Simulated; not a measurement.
# GeBr3F: one molecule under many settings, part 2 of 2

Gaussian basis; the settings change from run to run.

### Step 6. HSE06/cc-pVTZ-DK

Options: charge +1, multiplicity 2, atoms shaken by 0.03 Å, D3(BJ) dispersion.

in.yaml

```yaml
crystal:
  periodic: [false, false, false]
  atoms:
    - {symbol: F, position_ang: [0.259033, -1.476586, 1.015962]}
    - {symbol: Ge, position_ang: [0.036199, -0.011563, -0.021974]}
    - {symbol: Br, position_ang: [-1.244890, 1.364450, 1.153325]}
    - {symbol: Br, position_ang: [-0.973151, -0.715396, -1.900887]}
    - {symbol: Br, position_ang: [2.082971, 0.849547, -0.311441]}
basis:
  gaussian: {orbitals: cc-pVTZ-DK}
total_charge: 1
magnetization: {spin_polarized: true, initial_magnetization: 1}
hamiltonian: {xc: {name: HSE06}, dispersion: d3bj}
output: {forces: true}
```

On the command line:

```sh
dft run in.yaml --threads 4 --pin off --events-out ev --progress --plain --max-ram 11315MiB
```

Output:

```text
Functional definition: HSE06
  name "HSE06"
  cite "Heyd, Scuseria & Ernzerhof, J. Chem. Phys. 118, 8207 (2003) doi:10.1063/1.1564060"
  cite "Krukau, Vydrov, Izmaylov & Scuseria, J. Chem. Phys. 125, 224106 (2006) doi:10.1063/1.2404663"
  cite "Heyd & Scuseria, J. Chem. Phys. 120, 7274 (2004) doi:10.1063/1.1668634"
  cite "Ernzerhof & Perdew, J. Chem. Phys. 109, 3313 (1998) doi:10.1063/1.476928"
  cite "Perdew, Burke & Ernzerhof, Phys. Rev. Lett. 77, 3865 (1996) doi:10.1103/PhysRevLett.77.3865"
  parent pbe
  parameter a = 0.25
  parameter omega = 0.11/bohr
  # The whole range is PBE's own exchange, as in plane waves. The composition of these papers is wPBEh.
  exchange = pbe_x - a*pbe_x_sr(omega) + a*exact_x_sr(omega)
  correlation = pbe_c
1329 factors; integrals over basis functions are off by at most 6.5e-4 eV
76 factors; integrals over basis functions are off by at most 6.7e-7 eV
mean field evaluation 1: about -272547.4134 eV, gradient 4.4e1 eV
mean field evaluation 2: about -272385.9832 eV, gradient 1.6e2 eV
mean field evaluation 4: about -272553.2931 eV, gradient 7.6e0 eV
mean field evaluation 8: about -272553.5519 eV, gradient 3.2e-1 eV
mean field evaluation 16: about -272553.6233 eV, gradient 1.4e-2 eV
mean field evaluation 32: about -272553.6233 eV, gradient 8.1e-5 eV
mean field evaluation 64: about -272553.2025 eV, gradient 2.6e0 eV
mean field -272553.62328718 eV, -10016.1609123227 hartree, gradient 1.0e-5 eV, S^2 0.754848; 10 other end points of the search recorded, 0 dependent functions left out
the calculation of the forces begins
reference -272553.62332344 eV, -10016.1609136553 hartree; 73, 72 occupied and 129, 130 virtual orbitals, 1329 factors
Total energy: -272553.80891191 eV, -10016.1677339057 hartree
Relativity: scalar
Atom 0 at     0.259033    -1.476586     1.015962 Å, force    -0.318468     2.130702    -1.553180 eV/Å
Atom 1 at     0.036199    -0.011563    -0.021974 Å, force     0.573589    -3.087529     1.659281 eV/Å
Atom 2 at    -1.244890     1.364450     1.153325 Å, force    -0.489237     0.640390     0.332925 eV/Å
Atom 3 at    -0.973151    -0.715396    -1.900887 Å, force    -0.103349     0.047566    -0.282103 eV/Å
Atom 4 at     2.082971     0.849547    -0.311441 Å, force     0.337465     0.268871    -0.156923 eV/Å
Dipole moment:    -0.067088     0.441890    -0.283361 e Å
```

It took 57 s on 4 threads of Arm Neoverse V2, shared host; peak memory 1.6 GiB.

Largest force 3.552 eV/Å, ⟨S²⟩ 0.755.

### Step 7. wPBEh/aug-pcseg-2

Set apart from the defaults: density fitting with cc-pVTZ-jkfit, relativity set to scalar.

in.yaml

```yaml
crystal:
  periodic: [false, false, false]
  atoms:
    - {symbol: F, position_ang: [0.206886, -1.470929, 0.988533]}
    - {symbol: Ge, position_ang: [0.016468, -0.062701, 0.024577]}
    - {symbol: Br, position_ang: [-1.301869, 1.370105, 1.184723]}
    - {symbol: Br, position_ang: [-0.956271, -0.707322, -1.918390]}
    - {symbol: Br, position_ang: [2.084785, 0.797248, -0.321043]}
basis:
  gaussian: {orbitals: aug-pcseg-2, fitting: {mean_field: cc-pVTZ-jkfit}}
hamiltonian: {xc: {name: wPBEh}, pseudopotentials: {relativity: scalar}}
output: {forces: true}
```

The command is unchanged.

Output:

```text
Functional definition: wPBEh
  name "wPBEh"
  cite "Heyd, Scuseria & Ernzerhof, J. Chem. Phys. 118, 8207 (2003) doi:10.1063/1.1564060"
  cite "Krukau, Vydrov, Izmaylov & Scuseria, J. Chem. Phys. 125, 224106 (2006) doi:10.1063/1.2404663"
  cite "Heyd & Scuseria, J. Chem. Phys. 120, 7274 (2004) doi:10.1063/1.1668634"
  cite "Ernzerhof & Perdew, J. Chem. Phys. 109, 3313 (1998) doi:10.1063/1.476928"
  cite "Perdew, Burke & Ernzerhof, Phys. Rev. Lett. 77, 3865 (1996) doi:10.1103/PhysRevLett.77.3865"
  parent pbe
  parameter a = 0.25
  parameter omega = 0.11/bohr
  exchange = wpbe_x - a*pbe_x_sr(omega) + a*exact_x_sr(omega)
  correlation = pbe_c
907 factors; integrals over basis functions are off by at most 7.1e-1 eV
907 factors; integrals over basis functions are off by at most 1.4e-5 eV
mean field evaluation 1: about -271845.4687 eV, gradient 3.9e1 eV
mean field evaluation 2: about -271838.2534 eV, gradient 8.0e1 eV
mean field evaluation 4: about -271847.6404 eV, gradient 2.8e0 eV
mean field evaluation 8: about -271847.6533 eV, gradient 5.5e-2 eV
mean field -271847.65334860 eV, -9990.2169956034 hartree, gradient 3.1e-5 eV, S^2 0.000000; 0 other end points of the search recorded, 0 dependent functions left out
the calculation of the forces begins
reference -271847.65341933 eV, -9990.2169982026 hartree; 73, 73 occupied and 209, 209 virtual orbitals, 907 factors
Total energy: -271847.65341933 eV, -9990.2169982026 hartree
Relativity: scalar
Atom 0 at     0.206886    -1.470929     0.988533 Å, force    -0.007837     0.057497    -0.039271 eV/Å
Atom 1 at     0.016468    -0.062701     0.024577 Å, force    -0.009844     0.073289    -0.050230 eV/Å
Atom 2 at    -1.301869     1.370105     1.184723 Å, force     0.044230    -0.070806    -0.017385 eV/Å
Atom 3 at    -0.956271    -0.707322    -1.918390 Å, force     0.033550    -0.006860     0.077991 eV/Å
Atom 4 at     2.084785     0.797248    -0.321043 Å, force    -0.060098    -0.053119     0.028896 eV/Å
Dipole moment:    -0.028231     0.208587    -0.142725 e Å
```

Run time: 12 s. Hardware: 4 threads of Arm Neoverse V2, shared host; peak memory 1.6 GiB.

Largest force 0.089 eV/Å, dipole 1.22 D.

### Step 8. revPBE/def2-SVPD

Options: D4 dispersion, relativity set to scalar.

Edit in.yaml of step 7 so:

```diff
@@ -9,4 +9,3 @@
 basis:
-  gaussian: {orbitals: aug-pcseg-2, fitting: {mean_field: cc-pVTZ-jkfit}}
-hamiltonian: {xc: {name: wPBEh}, pseudopotentials: {relativity: scalar}}
-output: {forces: true}
+  gaussian: {orbitals: def2-SVPD}
+hamiltonian: {xc: {name: revPBE}, dispersion: d4, pseudopotentials: {relativity: scalar}}
```

The command is unchanged.

Output:

```text
Functional definition: revPBE
  name "revPBE"
  cite "Zhang & Yang, Phys. Rev. Lett. 80, 890 (1998) doi:10.1103/PhysRevLett.80.890"
  cite "Perdew, Burke & Ernzerhof, Phys. Rev. Lett. 77, 3865 (1996) doi:10.1103/PhysRevLett.77.3865"
  parameter kappa = 1.245
  parameter beta = 0.06672455060314922
  exchange = pbe_x(kappa = kappa, mu = beta*pi^2/3)
  correlation = pbe_c(beta = beta)
1911 factors; their error is unknown
mean field evaluation 1: about -271801.5700 eV, gradient 4.3e1 eV
mean field evaluation 2: about -271780.9921 eV, gradient 1.2e2 eV
mean field evaluation 4: about -271804.1875 eV, gradient 8.1e0 eV
mean field evaluation 8: about -271804.3022 eV, gradient 1.3e-1 eV
mean field evaluation 16: about -271804.2240 eV, gradient 8.6e-5 eV
mean field -271804.22402639 eV, -9988.6209974496 hartree, gradient 8.6e-5 eV, S^2 0.000000; 0 other end points of the search recorded, 0 dependent functions left out
reference -271804.22410010 eV, -9988.6210001587 hartree; 73, 73 occupied and 111, 111 virtual orbitals, 1911 factors
Total energy: -271804.74200054 eV, -9988.6400326488 hartree
Relativity: scalar
```

Wall time 2.5 s (4 threads of Arm Neoverse V2, shared host); peak memory 0.37 GiB.

### Step 9. B2GP-PLYP/def2-TZVPD

Set apart from the defaults: high accuracy.

Edit in.yaml of step 8 so:

```diff
@@ -9,3 +9,4 @@
 basis:
-  gaussian: {orbitals: def2-SVPD}
-hamiltonian: {xc: {name: revPBE}, dispersion: d4, pseudopotentials: {relativity: scalar}}
+  gaussian: {orbitals: def2-TZVPD}
+hamiltonian: {xc: {name: B2GP-PLYP}}
+accuracy: high
```

Same command.

Output:

```text
Functional definition: B2GP-PLYP
  name "B2GP-PLYP"
  cite "Karton, Tarnopolsky, Lamère, Schatz & Martin, J. Phys. Chem. A 112, 12868 (2008) doi:10.1021/jp801805p"
  cite "Becke, Phys. Rev. A 38, 3098 (1988) doi:10.1103/PhysRevA.38.3098"
  cite "Lee, Yang & Parr, Phys. Rev. B 37, 785 (1988) doi:10.1103/PhysRevB.37.785"
  parameter a = 0.65
  parameter c = 0.36
  exchange = (1 - a)*b88_x + a*exact_x
  correlation = (1 - c)*lyp_c + c*(mp2_os + mp2_ss)
3810 factors; integrals over basis functions are off by at most 5.0e-9 eV
mean field evaluation 1: about -269305.1582 eV, gradient 3.7e1 eV
mean field evaluation 2: about -269305.3170 eV, gradient 3.7e1 eV
mean field evaluation 4: about -269307.7658 eV, gradient 1.6e0 eV
mean field evaluation 8: about -269307.7823 eV, gradient 4.0e-1 eV
mean field evaluation 16: about -269307.7827 eV, gradient 7.4e-5 eV
mean field -269307.78270806 eV, -9896.8784711497 hartree, gradient 9.3e-8 eV, S^2 0.000000; 0 other end points of the search recorded, 0 dependent functions left out
37 core orbitals not correlated: weight in the atoms' cores, before any rotation towards them, 1.000 or more for the frozen orbitals, at most 0.000 for the correlated occupied ones
reference -269307.78272919 eV, -9896.8784719263 hartree; 36, 36 occupied and 192, 192 virtual orbitals, 3810 factors
second order -40.77912585 eV of doubles, -0.00000000 eV of singles
Total energy: -269322.46321450 eV, -9897.4179698106 hartree
```

Run time: 34 s. Hardware: 4 threads of Arm Neoverse V2, shared host; peak memory 2.2 GiB.

### Step 10. rPW86-PBE/6-31G

This run has D3(BJ) with three-body dispersion.

Edit in.yaml of step 9 so:

```diff
@@ -9,4 +9,4 @@
 basis:
-  gaussian: {orbitals: def2-TZVPD}
-hamiltonian: {xc: {name: B2GP-PLYP}}
-accuracy: high
+  gaussian: {orbitals: 6-31G}
+hamiltonian: {xc: {name: rPW86-PBE}, dispersion: d3bjatm}
+output: {forces: true}
```

Launched as before.

Output:

```text
Functional definition: rPW86-PBE
  name "rPW86-PBE"
  cite "Murray, Lee & Langreth, J. Chem. Theory Comput. 5, 2754 (2009) doi:10.1021/ct900365q"
  cite "Perdew, Burke & Ernzerhof, Phys. Rev. Lett. 77, 3865 (1996) doi:10.1103/PhysRevLett.77.3865"
  parent pbe
  exchange = rpw86_x
  correlation = pbe_c
1422 factors; their error is unknown
mean field evaluation 1: about -269428.1954 eV, gradient 4.2e1 eV
mean field evaluation 2: about -269406.6295 eV, gradient 1.2e2 eV
mean field evaluation 4: about -269430.9987 eV, gradient 8.2e0 eV
mean field evaluation 8: about -269431.1230 eV, gradient 2.9e-1 eV
mean field evaluation 16: about -269431.0876 eV, gradient 1.1e-4 eV
mean field -269431.08763198 eV, -9901.4098435249 hartree, gradient 5.4e-6 eV, S^2 0.000000; 0 other end points of the search recorded, 0 dependent functions left out
the calculation of the forces begins
reference -269431.08773665 eV, -9901.4098473715 hartree; 73, 73 occupied and 52, 52 virtual orbitals, 1422 factors
Total energy: -269431.29329718 eV, -9901.4174015813 hartree
Atom 0 at     0.206886    -1.470929     0.988533 Å, force     0.235228    -1.740168     1.191290 eV/Å
Atom 1 at     0.016468    -0.062701     0.024577 Å, force    -0.065727     0.487475    -0.333915 eV/Å
Atom 2 at    -1.301869     1.370105     1.184723 Å, force    -1.040757     1.116556     0.929741 eV/Å
Atom 3 at    -0.956271    -0.707322    -1.918390 Å, force    -0.767662    -0.527305    -1.525658 eV/Å
Atom 4 at     2.084785     0.797248    -0.321043 Å, force     1.638919     0.663441    -0.261459 eV/Å
Dipole moment:    -0.027555     0.203551    -0.139261 e Å
```

Wall time 3.3 s (4 threads of Arm Neoverse V2, shared host); peak memory 0.25 GiB.

Largest force 2.122 eV/Å, dipole 1.19 D.

### Step 11. All runs side by side

| level | charge | multiplicity | geometry | functions | energy (eV) | time |
| --- | --- | --- | --- | --- | --- | --- |
| r2SCAN50/ANO-RCC-VTZP | 0 | 3 | relaxed | 202 | -272584.539 | 3.9 min |
| wB97/cc-pVDZ | -1 | 2 | relaxed | 122 | -269390.593 | 12 s |
| r2SCAN/6-31G* | 0 | 1 | shaken | 155 | -269343.175 | 4.1 s |
| RPBE/x2c-TZVPPall | 0 | 1 | relaxed | 223 | -272587.283 | 2 s |
| HSE06/cc-pVTZ-DK | 1 | 2 | shaken | 202 | -272553.809 | 57 s |
| wPBEh/aug-pcseg-2 | 0 | 1 | relaxed | 282 | -271847.653 | 12 s |
| revPBE/def2-SVPD | 0 | 1 | relaxed | 184 | -271804.742 | 2.5 s |
| B2GP-PLYP/def2-TZVPD | 0 | 1 | relaxed | 265 | -269322.463 | 34 s |
| rPW86-PBE/6-31G | 0 | 1 | relaxed | 125 | -269431.293 | 3.3 s |

### Step 12. What came out

What follows sums up all 2 parts.

| quantity | value |
| --- | --- |
| runs | 9 |
| quickest | RPBE/x2c-TZVPPall, 2 s |
| slowest | r2SCAN50/ANO-RCC-VTZP, 3.9 min |
| spread of total energies, same state and geometry | 3264.8 eV |
| dipole, same state and geometry | 1.08 to 1.22 D |

What this shows: r2SCAN50/ANO-RCC-VTZP took 116 times as long as RPBE/x2c-TZVPPall. The jobs differ in tasks and options as well as level. The totals spread over 3265 eV; they can't be compared across methods or bases. Some of these runs are scalar-relativistic and others not, which shifts the totals of all-electron atoms past neon by several eV an atom and more; core potentials, where a basis has them, take the core out of the total altogether. At the PBE0-D4/def2-TZVP geometry and in the same state, the sound runs without point charges leave forces up to 2.12 eV/Å (rPW86-PBE/6-31G), against 2.2 eV/Å where the atoms were moved. At that geometry and state the dipole changes by 13 % between the lowest and highest value.
